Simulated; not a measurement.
# In2Se3: debugging inputs, part 3 of 3

The task, for In2Se3: alter the input in ways that users do by mistake, and trace each outcome to its cause.

DFT PBEsol, scalar-relativistic, plane waves, PAW. Earlier steps stand in the parts before.

The input of step 2, to which the differences refer:

```yaml
crystal:
  lattice:
    - [3.9754087609, 0.0, 0.0]
    - [1.986098734, 3.4440312671, 0.0]
    - [0.0164400351, 0.028333768, 9.864078364]
  atoms:
    - { symbol: In, position: [0.33315194, 0.33416877, 0.8103707] }
    - { symbol: In, position: [0.66684806, 0.66583123, 0.1896293] }
    - { symbol: Se, position: [0.0, 0.0, 0.0] }
    - { symbol: Se, position: [0.3334388, 0.33118431, 0.32365472] }
    - { symbol: Se, position: [0.6665612, 0.66881569, 0.67634528] }
basis:
  ecutwfc: 420
kpoints:
  mp_grid: { grid: [10, 10, 4] }
hamiltonian:
  xc: pbesol
scf:
  occupations: { method: gaussian, width: 0.01 }
output:
  forces: true
  stress: true
  eigenvalues: true
  populations: true
  write_density: true
  write_potential: true
  elf: true
  volumetric_format: npy
```

## Step 5: Trial 2: an altered input

Edit input.yaml of step 2 so:

```diff
@@ -11,2 +11,3 @@
     - { symbol: Se, position: [0.6665612, 0.66881569, 0.67634528] }
+total_charge: 1
 basis:
@@ -18,3 +19,3 @@
 scf:
-  occupations: { method: gaussian, width: 0.01 }
+  occupations: { method: fixed }
 output:
@@ -23,6 +24 @@
   eigenvalues: true
-  populations: true
-  write_density: true
-  write_potential: true
-  elf: true
-  volumetric_format: npy
```

Command:

```console
> dft run input.yaml --threads 1 --pin off --max-ram 2560MiB --backend cpu --events-out ev --progress --plain --runs-dir out
```

What it wrote:

```text
Error: inconsistent input (scf.occupations.method, magnetization): a σ = 0 step fill (method: fixed, or a smearing width below the step floor) cannot realise an odd electron count (73) without a locked total moment — the per-k integer fill puts the same N_el/2 bands in each spin channel; set magnetization.spin_polarized: true with magnetization.spin_locking.lock_magnetization: hard and an odd magnetization.initial_magnetization (the unpaired electron then fills one channel), or use a smearing method with a finite width, such as fermi_dirac
```

It took 0.1 s on 1 thread of AMD EPYC 9R45 (Zen 5), shared host; peak memory 0.1 GiB.

What went wrong: The program refused the input before any cycle. The fault is a charge on a gapped cell under fixed occupations. An odd number of electrons can't fill whole bands in two equal spin channels. Remedy: a smearing, or a spin lock.

## Step 6: Trial 2, mended

Edit input.yaml of step 5 so:

```diff
@@ -19,3 +19,3 @@
 scf:
-  occupations: { method: fixed }
+  occupations: { method: gaussian, width: 0.05 }
 output:
```

Command:

```console
> dft run input.yaml --threads 1 --pin off --max-ram 2560MiB --backend cpu --events-out ev --progress --plain --runs-dir out
```

What it wrote, cut to the lines that bear on the results:

```text
Warning: RAYON_NUM_THREADS=1 ignored (pool sized by the plan → 1); use --threads N
[...]
Pseudopotentials: kind: paw
Pseudopotential: In, paw, valence charge 13, recommended cutoff 420 eV (normal), In.paw
Pseudopotential: Se, paw, valence charge 16, recommended cutoff 420 eV (normal), Se.paw
Functional definition: PBEsol
[...]
Crystal: 5 atoms, lattice volume = 135.053 Å³
[...]
  atom   2  In    -0.00208124    -0.00247361    -0.07468753
  atom   3  Se     0.00000000     0.00000000     0.00000000
  atom   4  Se     0.00073070     0.00105598     0.08590935
  atom   5  Se    -0.00073070    -0.00105598    -0.08590935
[...]
--- Stress (GPa, compression-positive) ---
       -0.310139       0.007113       0.004772
        0.007113      -0.328189       0.013692
        0.004771       0.013691      -1.539858
  P = ⅓ Tr σ = -0.7261 GPa (-7.261 kbar)
--- Band table (eV; the first three rows and the last of 204) ---
[...]
```

Wall time 23 s (1 thread of AMD EPYC 9R45 (Zen 5), shared host); peak memory 1 GiB.

Result: -5466.5118 eV/atom at zero smearing, pressure -0.73 GPa, largest force 0.086 eV/Å and no gap on the mesh.

## Step 7: Summary of results

This closing draws on all 3 parts.

| quantity | value |
| --- | --- |
| trial 1 | a relaxation cut at too few steps: not converged |
| trial 2 | a charge on a gapped cell under fixed occupations: refused |

What this shows: Of the 2 altered inputs in this session: 1 refused and 1 not converged or ended by an error. The final runs have no spin polarisation, so a magnetic state may lie lower.

The gaps are Kohn-Sham values of a semilocal functional, not quasiparticle or optical gaps. Such gaps usually fall short of the measured ones. Spin-orbit coupling is left out, though the cell holds In; it can move the gap. The cell is layered and no dispersion term is used, so the spacing and stiffness across the layers are uncertain. In a charged cell the pressure and stress hold a term of the neutralising background, so they aren't those of the solid.
